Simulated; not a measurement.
# C2H4BN: one molecule under many settings

Aim: run C2H4BN under a spread of inputs, and see what each costs and gives.

The runs use an electronic-structure code, Gaussian basis; the settings change from run to run.

## 1. The molecule

An earlier PBE0-D4 in a triple-zeta def2 set relaxation fixed the geometry.

SMILES `CB1C=N1`, 8 atoms, charge 0, spin multiplicity 1.

Atoms are counted from 1 here; the program's logs count them from 0.

Bond lengths: C1–B2 1.543 Å, C1–H5 1.091 Å, C1–H6 1.092 Å, C1–H7 1.096 Å, B2–C3 1.446 Å, B2–N4 1.437 Å, C3–N4 1.301 Å, C3–H8 1.087 Å. Angles: B2–C1–H5 112.9°, B2–C1–H6 112.1°, B2–C1–H7 108.3°, H5–C1–H6 109.4°, H5–C1–H7 106.9°, H6–C1–H7 107.0°, C1–B2–C3 161.6°, C1–B2–N4 144.7°, C3–B2–N4 53.7°, B2–C3–N4 62.8°, B2–C3–H8 167.5°, N4–C3–H8 129.7°, B2–N4–C3 63.5°.

## 2. PBE-QIDH/x2c-TZVPPall

Options: charge +1, multiplicity 2, a point charge of 2.00 e beside it, the search for lower states set to full.

File in.yaml:

```yaml
crystal:
  periodic: [false, false, false]
  atoms:
    - {symbol: C, position_ang: [0.218136, 1.193477, -0.196830]}
    - {symbol: B, position_ang: [-0.118436, -0.282366, 0.101141]}
    - {symbol: C, position_ang: [-0.019345, -1.722799, 0.184318]}
    - {symbol: N, position_ang: [-1.125632, -1.177425, 0.599235]}
    - {symbol: H, position_ang: [1.288673, 1.401150, -0.157421]}
    - {symbol: H, position_ang: [-0.308276, 1.877532, 0.472160]}
    - {symbol: H, position_ang: [-0.114024, 1.423458, -1.215608]}
    - {symbol: H, position_ang: [0.271003, -2.770126, 0.157104]}
basis:
  gaussian: {orbitals: x2c-TZVPPall, point_charges: [{charge: 2.00, position_ang: [5.774, 0.884, -0.652]}]}
total_charge: 1
magnetization: {spin_polarized: true, initial_magnetization: 1}
hamiltonian: {xc: {name: PBE-QIDH}}
scf: {lower_state_search: full}
```

The run is started by

```sh
dft run in.yaml --threads 2 --pin off --events-out ev --progress --plain --max-ram 4352MiB
```

The log of the run:

```text
Functional definition: PBE-QIDH
  name "PBE-QIDH"
  cite "Brémond, Sancho-García, Pérez-Jiménez & Adamo, J. Chem. Phys. 141, 031101 (2014) doi:10.1063/1.4890314"
  cite "Perdew, Burke & Ernzerhof, Phys. Rev. Lett. 77, 3865 (1996) doi:10.1103/PhysRevLett.77.3865"
  parameter a = 3^(-1/3)
  parameter c = 1/3
  exchange = (1 - a)*pbe_x + a*exact_x
  correlation = (1 - c)*pbe_c + c*(mp2_os + mp2_ss)
1071 factors; integrals over basis functions are off by at most 1.1e-3 eV
mean field evaluation 1: about -4276.4528 eV, gradient 3.4e1 eV
mean field evaluation 2: about -4276.6307 eV, gradient 3.3e1 eV
mean field evaluation 4: about -4281.4044 eV, gradient 5.9e0 eV
mean field evaluation 8: about -4281.5789 eV, gradient 6.0e-1 eV
mean field evaluation 16: about -4281.5918 eV, gradient 2.2e-2 eV
mean field evaluation 32: about -4281.5918 eV, gradient 1.0e-5 eV
mean field evaluation 64: about -4281.5918 eV, gradient 3.3e-4 eV
mean field evaluation 96: about -4281.5918 eV, gradient 1.2e-2 eV
mean field evaluation 128: about -4281.5918 eV, gradient 2.4e-2 eV
mean field -4281.59184866 eV, -157.3455982709 hartree, gradient 3.2e-6 eV, S^2 0.765972; 3 other end points of the search recorded, 0 dependent functions left out
4 core orbitals not correlated: weight in the atoms' cores, before any rotation towards them, 1.000 or more for the frozen orbitals, at most 0.000 for the correlated occupied ones
reference -4281.59185960 eV, -157.3455986730 hartree; 10, 9 occupied and 166, 167 virtual orbitals, 1071 factors
second order -17.80378409 eV of doubles, -0.00000000 eV of singles
Total energy: -4287.52645429 eV, -157.5636910055 hartree
Relativity: scalar
```

It took 15 s on 2 threads of Arm Neoverse V2, shared host; peak memory 0.42 GiB.

⟨S²⟩ 0.766.

## 3. BLYP/def2-mTZVP

Options: atoms shaken by 0.08 Å, a grid of angular degree 47, D3(BJ) with three-body dispersion, high accuracy, the search for lower states set to light.

File in.yaml:

```yaml
crystal:
  periodic: [false, false, false]
  atoms:
    - {symbol: C, position_ang: [0.439759, 1.157302, -0.223513]}
    - {symbol: B, position_ang: [-0.012034, -0.236774, 0.104353]}
    - {symbol: C, position_ang: [-0.056056, -1.699213, 0.030345]}
    - {symbol: N, position_ang: [-1.252479, -1.243965, 0.543431]}
    - {symbol: H, position_ang: [1.323298, 1.359706, -0.186889]}
    - {symbol: H, position_ang: [-0.292773, 1.881841, 0.382843]}
    - {symbol: H, position_ang: [-0.095927, 1.427345, -1.247953]}
    - {symbol: H, position_ang: [0.282746, -2.699280, 0.187660]}
basis:
  gaussian: {orbitals: def2-mTZVP, final_grid: {core_spheres: 20, valence_spheres: 16, degree: 47}}
hamiltonian: {xc: {name: BLYP}, dispersion: d3bjatm}
accuracy: high
scf: {lower_state_search: light}
output: {forces: true}
```

The command is unchanged.

The log of the run, shortened:

```text
Functional definition: BLYP
  name "BLYP"
  cite "Becke, Phys. Rev. A 38, 3098 (1988) doi:10.1103/PhysRevA.38.3098"
  cite "Lee, Yang & Parr, Phys. Rev. B 37, 785 (1988) doi:10.1103/PhysRevB.37.785"
[...]
1851 factors; integrals over basis functions are off by at most 3.7e-9 eV
[...]
mean field -4302.10666013 eV, -158.0995036872 hartree, gradient 1.9e-8 eV, S^2 0.000000; 0 other end points of the search recorded, 0 dependent functions left out
[...]
reference -4302.10671449 eV, -158.0995056850 hartree; 14, 14 occupied and 74, 74 virtual orbitals, 1851 factors
Total energy: -4302.36225568 eV, -158.1088966504 hartree
Atom 0 at     0.439759     1.157302    -0.223513 Å, force   -13.574768     0.216360    -0.737025 eV/Å
Atom 1 at    -0.012034    -0.236774     0.104353 Å, force    -2.335636    -2.910813    -0.067303 eV/Å
Atom 2 at    -0.056056    -1.699213     0.030345 Å, force    -2.057088     1.129298     2.234188 eV/Å
Atom 3 at    -1.252479    -1.243965     0.543431 Å, force     4.012814     1.475460    -1.797129 eV/Å
Atom 4 at     1.323298     1.359706    -0.186889 Å, force    10.209512     2.704443     0.253233 eV/Å
Atom 5 at    -0.292773     1.881841     0.382843 Å, force     1.911989    -0.912502    -0.486680 eV/Å
Atom 6 at    -0.095927     1.427345    -1.247953 Å, force     1.448569    -0.719493     1.195533 eV/Å
Atom 7 at     0.282746    -2.699280     0.187660 Å, force     0.384609    -0.982753    -0.594817 eV/Å
Dipole moment:     0.415703     0.176320    -0.152723 e Å
```

Wall time 2.7 s (2 threads of Arm Neoverse V2, shared host).

Largest force 13.596 eV/Å, dipole 2.29 D.

## 4. wPBEh/def2-TZVPP

Options: unrestricted orbitals, a grid of angular degree 11, high accuracy, the search for lower states set to full.

File in.yaml:

```yaml
crystal:
  periodic: [false, false, false]
  atoms:
    - {symbol: C, position_ang: [0.218136, 1.193477, -0.196830]}
    - {symbol: B, position_ang: [-0.118436, -0.282366, 0.101141]}
    - {symbol: C, position_ang: [-0.019345, -1.722799, 0.184318]}
    - {symbol: N, position_ang: [-1.125632, -1.177425, 0.599235]}
    - {symbol: H, position_ang: [1.288673, 1.401150, -0.157421]}
    - {symbol: H, position_ang: [-0.308276, 1.877532, 0.472160]}
    - {symbol: H, position_ang: [-0.114024, 1.423458, -1.215608]}
    - {symbol: H, position_ang: [0.271003, -2.770126, 0.157104]}
basis:
  gaussian: {orbitals: def2-TZVPP, final_grid: {core_spheres: 5, valence_spheres: 4, degree: 11}}
magnetization: {spin_polarized: true, initial_magnetization: 0}
hamiltonian: {xc: {name: wPBEh}}
accuracy: high
scf: {lower_state_search: full}
output: {forces: true}
```

Same command.

The log of the run, shortened:

```text
Functional definition: wPBEh
  name "wPBEh"
  cite "Heyd, Scuseria & Ernzerhof, J. Chem. Phys. 118, 8207 (2003) doi:10.1063/1.1564060"
  cite "Krukau, Vydrov, Izmaylov & Scuseria, J. Chem. Phys. 125, 224106 (2006) doi:10.1063/1.2404663"
  cite "Heyd & Scuseria, J. Chem. Phys. 120, 7274 (2004) doi:10.1063/1.1668634"
  cite "Ernzerhof & Perdew, J. Chem. Phys. 109, 3313 (1998) doi:10.1063/1.476928"
  cite "Perdew, Burke & Ernzerhof, Phys. Rev. Lett. 77, 3865 (1996) doi:10.1103/PhysRevLett.77.3865"
  parent pbe
[...]
3108 factors; integrals over basis functions are off by at most 1.3e-8 eV
95 factors; integrals over basis functions are off by at most 1.7e-9 eV
[...]
mean field -4301.08405910 eV, -158.0619237924 hartree, gradient 4.7e-8 eV, S^2 0.000000; 0 other end points of the search recorded, 0 dependent functions left out
[...]
reference -4301.08406496 eV, -158.0619240077 hartree; 14, 14 occupied and 166, 166 virtual orbitals, 3108 factors
Total energy: -4301.08406496 eV, -158.0619240077 hartree
Atom 0 at     0.218136     1.193477    -0.196830 Å, force     0.068415     0.122364     0.093416 eV/Å
Atom 1 at    -0.118436    -0.282366     0.101141 Å, force     0.004583    -0.142231     0.006708 eV/Å
Atom 2 at    -0.019345    -1.722799     0.184318 Å, force    -0.013482    -0.025356    -0.001465 eV/Å
Atom 3 at    -1.125632    -1.177425     0.599235 Å, force    -0.031807     0.083518    -0.002148 eV/Å
Atom 4 at     1.288673     1.401150    -0.157421 Å, force    -0.063837     0.000849    -0.006081 eV/Å
Atom 5 at    -0.308276     1.877532     0.472160 Å, force     0.028222    -0.036713    -0.040722 eV/Å
Atom 6 at    -0.114024     1.423458    -1.215608 Å, force    -0.025581    -0.035406    -0.030932 eV/Å
Atom 7 at     0.271003    -2.770126     0.157104 Å, force     0.033486     0.032976    -0.018777 eV/Å
Dipole moment:     0.342472     0.052950    -0.165571 e Å
```

Run time: 11 s. Hardware: 2 threads of Arm Neoverse V2, shared host; peak memory 0.88 GiB.

Largest force 0.168 eV/Å, dipole 1.84 D, ⟨S²⟩ 0.000.

## 5. CAM-B3LYP/cc-pVDZ

This run has D3(BJ) with three-body dispersion, relativity set to scalar, the search for lower states set to light.

Changes to in.yaml since step 4:

```diff
@@ -12,7 +12,4 @@
 basis:
-  gaussian: {orbitals: def2-TZVPP, final_grid: {core_spheres: 5, valence_spheres: 4, degree: 11}}
-magnetization: {spin_polarized: true, initial_magnetization: 0}
-hamiltonian: {xc: {name: wPBEh}}
-accuracy: high
-scf: {lower_state_search: full}
-output: {forces: true}
+  gaussian: {orbitals: cc-pVDZ}
+hamiltonian: {xc: {name: CAM-B3LYP}, dispersion: d3bjatm, pseudopotentials: {relativity: scalar}}
+scf: {lower_state_search: light}
```

The command is unchanged.

The log of the run, shortened:

```text
Functional definition: CAM-B3LYP
  name "CAM-B3LYP"
  cite "Yanai, Tew & Handy, Chem. Phys. Lett. 393, 51 (2004) doi:10.1016/j.cplett.2004.06.011"
  cite "Iikura, Tsuneda, Yanai & Hirao, J. Chem. Phys. 115, 3540 (2001) doi:10.1063/1.1383587"
  cite "Becke, Phys. Rev. A 38, 3098 (1988) doi:10.1103/PhysRevA.38.3098"
  cite "Lee, Yang & Parr, Phys. Rev. B 37, 785 (1988) doi:10.1103/PhysRevB.37.785"
  cite "Vosko, Wilk & Nusair, Can. J. Phys. 58, 1200 (1980) doi:10.1139/p80-159"
[...]
  # Exact exchange under (alpha + beta erf(omega r))/r, Becke's under what is left of 1/r.
[...]
944 factors; their error is unknown
252 factors; integrals over basis functions are off by at most 8.8e-6 eV
[...]
mean field -4303.75677044 eV, -158.1601441227 hartree, gradient 7.7e-5 eV, S^2 0.000000; 0 other end points of the search recorded, 0 dependent functions left out
reference -4303.75687029 eV, -158.1601477921 hartree; 14, 14 occupied and 62, 62 virtual orbitals, 944 factors
Total energy: -4303.84741141 eV, -158.1634751166 hartree
Relativity: scalar
```

It took 0.8 s on 2 threads of Arm Neoverse V2, shared host.

## 6. BHLYP/pcseg-2

Options: coordinates scaled by 1.12.

File in.yaml:

```yaml
crystal:
  periodic: [false, false, false]
  atoms:
    - {symbol: C, position_ang: [0.244313, 1.336694, -0.220449]}
    - {symbol: B, position_ang: [-0.132649, -0.316250, 0.113278]}
    - {symbol: C, position_ang: [-0.021666, -1.929535, 0.206436]}
    - {symbol: N, position_ang: [-1.260708, -1.318716, 0.671143]}
    - {symbol: H, position_ang: [1.443314, 1.569288, -0.176312]}
    - {symbol: H, position_ang: [-0.345269, 2.102835, 0.528819]}
    - {symbol: H, position_ang: [-0.127706, 1.594273, -1.361481]}
    - {symbol: H, position_ang: [0.303523, -3.102541, 0.175957]}
basis:
  gaussian: {orbitals: pcseg-2}
hamiltonian: {xc: {name: BHLYP}}
output: {forces: true}
```

The command is unchanged.

The log of the run, shortened:

```text
Functional definition: BHLYP
  name "BHLYP"
  cite "Becke, J. Chem. Phys. 98, 1372 (1993) doi:10.1063/1.464304"
  cite "Becke, Phys. Rev. A 38, 3098 (1988) doi:10.1103/PhysRevA.38.3098"
  cite "Lee, Yang & Parr, Phys. Rev. B 37, 785 (1988) doi:10.1103/PhysRevB.37.785"
[...]
947 factors; their error is unknown
[...]
mean field -4300.50515149 eV, -158.0406493301 hartree, gradient 3.2e-5 eV, S^2 0.000000; 0 other end points of the search recorded, 0 dependent functions left out
[...]
reference -4300.50534386 eV, -158.0406563996 hartree; 14, 14 occupied and 162, 162 virtual orbitals, 947 factors
Total energy: -4300.50534386 eV, -158.0406563996 hartree
Atom 0 at     0.244313     1.336694    -0.220449 Å, force    -0.024048     0.325625    -0.422996 eV/Å
Atom 1 at    -0.132649    -0.316250     0.113278 Å, force    -1.700855    -3.208579     0.967779 eV/Å
Atom 2 at    -0.021666    -1.929535     0.206436 Å, force    -4.161403     3.417078     1.456167 eV/Å
Atom 3 at    -1.260708    -1.318716     0.671143 Å, force     7.653050    -0.180830    -3.180419 eV/Å
Atom 4 at     1.443314     1.569288    -0.176312 Å, force    -3.395921    -0.732189    -0.067310 eV/Å
Atom 5 at    -0.345269     2.102835     0.528819 Å, force     1.665393    -2.265234    -2.059252 eV/Å
Atom 6 at    -0.127706     1.594273    -1.361481 Å, force     1.019562    -0.765362     3.172804 eV/Å
Atom 7 at     0.303523    -3.102541     0.175957 Å, force    -1.055778     3.409490     0.133227 eV/Å
Dipole moment:     0.413673     0.102306    -0.192383 e Å
```

It took 2 s on 2 threads of Arm Neoverse V2, shared host.

Largest force 8.290 eV/Å, dipole 2.25 D.

## 7. PBE0/aug-pcseg-2

Set apart from the defaults: a grid of angular degree 11, D3(BJ) dispersion.

File in.yaml:

```yaml
crystal:
  periodic: [false, false, false]
  atoms:
    - {symbol: C, position_ang: [0.218136, 1.193477, -0.196830]}
    - {symbol: B, position_ang: [-0.118436, -0.282366, 0.101141]}
    - {symbol: C, position_ang: [-0.019345, -1.722799, 0.184318]}
    - {symbol: N, position_ang: [-1.125632, -1.177425, 0.599235]}
    - {symbol: H, position_ang: [1.288673, 1.401150, -0.157421]}
    - {symbol: H, position_ang: [-0.308276, 1.877532, 0.472160]}
    - {symbol: H, position_ang: [-0.114024, 1.423458, -1.215608]}
    - {symbol: H, position_ang: [0.271003, -2.770126, 0.157104]}
basis:
  gaussian: {orbitals: aug-pcseg-2, final_grid: {core_spheres: 5, valence_spheres: 4, degree: 11}}
hamiltonian: {xc: {name: PBE0}, dispersion: d3bj}
```

Same command.

The log of the run:

```text
Functional definition: PBE0
  name "PBE0"
  cite "Adamo & Barone, J. Chem. Phys. 110, 6158 (1999) doi:10.1063/1.478522"
  cite "Perdew, Burke & Ernzerhof, Phys. Rev. Lett. 77, 3865 (1996) doi:10.1103/PhysRevLett.77.3865"
  parent pbe
  parameter a = 0.25
  parameter kappa = 0.804
  parameter beta = 0.06672455060314922
  exchange = (1 - a)*pbe_x(kappa = kappa, mu = beta*pi^2/3) + a*exact_x
  correlation = pbe_c(beta = beta)
1028 factors; their error is unknown
mean field evaluation 1: about -4292.0372 eV, gradient 6.2e1 eV
mean field evaluation 2: about -4289.7333 eV, gradient 6.7e1 eV
mean field evaluation 4: about -4300.6533 eV, gradient 3.7e0 eV
mean field evaluation 8: about -4300.6747 eV, gradient 7.1e-2 eV
mean field evaluation 16: about -4300.6544 eV, gradient 1.0e-4 eV
mean field -4300.65439889 eV, -158.0461340711 hartree, gradient 2.6e-5 eV, S^2 0.000000; 0 other end points of the search recorded, 0 dependent functions left out
reference -4300.65443249 eV, -158.0461353058 hartree; 14, 14 occupied and 262, 262 virtual orbitals, 1028 factors
Total energy: -4300.75740459 eV, -158.0499194608 hartree
```

It took 1.9 s on 2 threads of Arm Neoverse V2, shared host; peak memory 0.44 GiB.

## 8. CAM-B3LYP/aug-pcseg-2

Options: unrestricted orbitals, D4 dispersion, relativity set to none.

Changes to in.yaml since step 7:

```diff
@@ -12,3 +12,5 @@
 basis:
-  gaussian: {orbitals: aug-pcseg-2, final_grid: {core_spheres: 5, valence_spheres: 4, degree: 11}}
-hamiltonian: {xc: {name: PBE0}, dispersion: d3bj}
+  gaussian: {orbitals: aug-pcseg-2}
+magnetization: {spin_polarized: true, initial_magnetization: 0}
+hamiltonian: {xc: {name: CAM-B3LYP}, dispersion: d4, pseudopotentials: {relativity: none}}
+output: {forces: true}
```

The command is unchanged.

The log of the run, shortened:

```text
Functional definition: CAM-B3LYP
  name "CAM-B3LYP"
  cite "Yanai, Tew & Handy, Chem. Phys. Lett. 393, 51 (2004) doi:10.1016/j.cplett.2004.06.011"
  cite "Iikura, Tsuneda, Yanai & Hirao, J. Chem. Phys. 115, 3540 (2001) doi:10.1063/1.1383587"
  cite "Becke, Phys. Rev. A 38, 3098 (1988) doi:10.1103/PhysRevA.38.3098"
  cite "Lee, Yang & Parr, Phys. Rev. B 37, 785 (1988) doi:10.1103/PhysRevB.37.785"
  cite "Vosko, Wilk & Nusair, Can. J. Phys. 58, 1200 (1980) doi:10.1139/p80-159"
[...]
  # Exact exchange under (alpha + beta erf(omega r))/r, Becke's under what is left of 1/r.
[...]
1028 factors; their error is unknown
557 factors; integrals over basis functions are off by at most 2.9e-5 eV
[...]
mean field -4303.70709873 eV, -158.1583187209 hartree, gradient 1.6e-5 eV, S^2 0.000000; 0 other end points of the search recorded, 0 dependent functions left out
[...]
reference -4303.70723566 eV, -158.1583237530 hartree; 14, 14 occupied and 262, 262 virtual orbitals, 1028 factors
Total energy: -4303.80306015 eV, -158.1618452382 hartree
Atom 0 at     0.218136     1.193477    -0.196830 Å, force     0.007833     0.040489    -0.036076 eV/Å
Atom 1 at    -0.118436    -0.282366     0.101141 Å, force    -0.162790    -0.232584     0.096077 eV/Å
Atom 2 at    -0.019345    -1.722799     0.184318 Å, force    -0.182176     0.102004     0.068062 eV/Å
Atom 3 at    -1.125632    -1.177425     0.599235 Å, force     0.388931     0.045907    -0.167318 eV/Å
Atom 4 at     1.288673     1.401150    -0.157421 Å, force    -0.100345    -0.012201     0.000673 eV/Å
Atom 5 at    -0.308276     1.877532     0.472160 Å, force     0.054340    -0.066437    -0.058784 eV/Å
Atom 6 at    -0.114024     1.423458    -1.215608 Å, force     0.032704    -0.013172     0.093554 eV/Å
Atom 7 at     0.271003    -2.770126     0.157104 Å, force    -0.038496     0.135993     0.003812 eV/Å
Dipole moment:     0.365976     0.053883    -0.172620 e Å
```

Run time: 18 s. Hardware: 2 threads of Arm Neoverse V2, shared host; peak memory 1.2 GiB.

Largest force 0.426 eV/Å, dipole 1.96 D, ⟨S²⟩ 0.000.

## 9. PBE-QIDH/STO-3G

Changes to in.yaml since step 8:

```diff
@@ -12,5 +12,3 @@
 basis:
-  gaussian: {orbitals: aug-pcseg-2}
-magnetization: {spin_polarized: true, initial_magnetization: 0}
-hamiltonian: {xc: {name: CAM-B3LYP}, dispersion: d4, pseudopotentials: {relativity: none}}
-output: {forces: true}
+  gaussian: {orbitals: STO-3G}
+hamiltonian: {xc: {name: PBE-QIDH}}
```

Same command.

The log of the run, shortened:

```text
Functional definition: PBE-QIDH
  name "PBE-QIDH"
  cite "Brémond, Sancho-García, Pérez-Jiménez & Adamo, J. Chem. Phys. 141, 031101 (2014) doi:10.1063/1.4890314"
  cite "Perdew, Burke & Ernzerhof, Phys. Rev. Lett. 77, 3865 (1996) doi:10.1103/PhysRevLett.77.3865"
[...]
327 factors; integrals over basis functions are off by at most 1.0e-4 eV
[...]
mean field -4239.00728453 eV, -155.7806444043 hartree, gradient 8.8e-7 eV, S^2 0.000000; 0 other end points of the search recorded, 0 dependent functions left out
4 core orbitals not correlated: weight in the atoms' cores, before any rotation towards them, 1.000 or more for the frozen orbitals, at most 0.000 for the correlated occupied ones
reference -4239.00729059 eV, -155.7806446267 hartree; 10, 10 occupied and 10, 10 virtual orbitals, 327 factors
second order -6.58562159 eV of doubles, -0.00000000 eV of singles
Total energy: -4241.20249778 eV, -155.8613170032 hartree
```

It took 0.5 s on 2 threads of Arm Neoverse V2, shared host.

## 10. r2SCAN50/cc-pVDZ

Options: multiplicity 3, finite nuclei, D3(BJ) dispersion.

Changes to in.yaml since step 9:

```diff
@@ -12,3 +12,4 @@
 basis:
-  gaussian: {orbitals: STO-3G}
-hamiltonian: {xc: {name: PBE-QIDH}}
+  gaussian: {orbitals: cc-pVDZ, nuclear_model: gaussian}
+magnetization: {spin_polarized: true, initial_magnetization: 2}
+hamiltonian: {xc: {name: r2SCAN50}, dispersion: d3bj}
```

The command is unchanged.

The log of the run, shortened:

```text
Warning: the engine holds no damping parameters fitted to this dispersion correction and functional, so the run takes those fitted to r2scan50 beside the three-body term, which d3bj leaves out (hamiltonian.dispersion, under Limitations)
Functional definition: r2SCAN50
  name "r2SCAN50"
  cite "Bursch, Neugebauer, Ehlert & Grimme, J. Chem. Phys. 156, 134105 (2022) doi:10.1063/5.0086040"
  cite "Furness, Kaplan, Ning, Perdew & Sun, J. Phys. Chem. Lett. 11, 8208 (2020) doi:10.1021/acs.jpclett.0c02405"
  cite "Furness, Kaplan, Ning, Perdew & Sun, J. Phys. Chem. Lett. 11, 9248 (2020) doi:10.1021/acs.jpclett.0c03077"
  parent r2scan
[...]
703 factors; integrals over basis functions are off by at most 1.1e-3 eV
[...]
mean field -4298.02281518 eV, -157.9494251534 hartree, gradient 5.1e-5 eV, S^2 2.029802; 0 other end points of the search recorded, 0 dependent functions left out
reference -4298.02282046 eV, -157.9494253474 hartree; 15, 13 occupied and 61, 63 virtual orbitals, 703 factors
Total energy: -4298.06400778 eV, -157.9509389537 hartree
```

Wall time 2.8 s (2 threads of Arm Neoverse V2, shared host).

⟨S²⟩ 2.030.

## 11. The runs in one table

```tsv
level	charge	multiplicity	geometry	functions	energy (eV)	time
PBE-QIDH/x2c-TZVPPall	1	2	relaxed, point charge	180	-4287.526	15 s
BLYP/def2-mTZVP	0	1	shaken	88	-4302.362	2.7 s
wPBEh/def2-TZVPP	0	1	relaxed	180	-4301.084	11 s
CAM-B3LYP/cc-pVDZ	0	1	relaxed	76	-4303.847	0.8 s
BHLYP/pcseg-2	0	1	scaled	176	-4300.505	2 s
PBE0/aug-pcseg-2	0	1	relaxed	276	-4300.757	1.9 s
CAM-B3LYP/aug-pcseg-2	0	1	relaxed	276	-4303.803	18 s
PBE-QIDH/STO-3G	0	1	relaxed	24	-4241.202	0.5 s
r2SCAN50/cc-pVDZ	0	3	relaxed	76	-4298.064	2.8 s
```

## 12. What came out

| quantity | value |
| --- | --- |
| runs | 9 |
| quickest | PBE-QIDH/STO-3G, 0.5 s |
| slowest | CAM-B3LYP/aug-pcseg-2, 18 s |
| spread of total energies, same state and geometry | 62.6 eV |
| dipole, same state and geometry | 1.84 to 1.96 D |

What this shows: CAM-B3LYP/aug-pcseg-2 took 36 times as long as PBE-QIDH/STO-3G. The jobs differ in tasks and options as well as level. The totals spread over 63 eV; they can't be compared across methods or bases. At the PBE0-D4/def2-TZVP geometry and in the same state, runs without warnings or point charges leave forces up to 0.43 eV/Å (CAM-B3LYP/aug-pcseg-2), against 13.6 eV/Å where the atoms were moved.
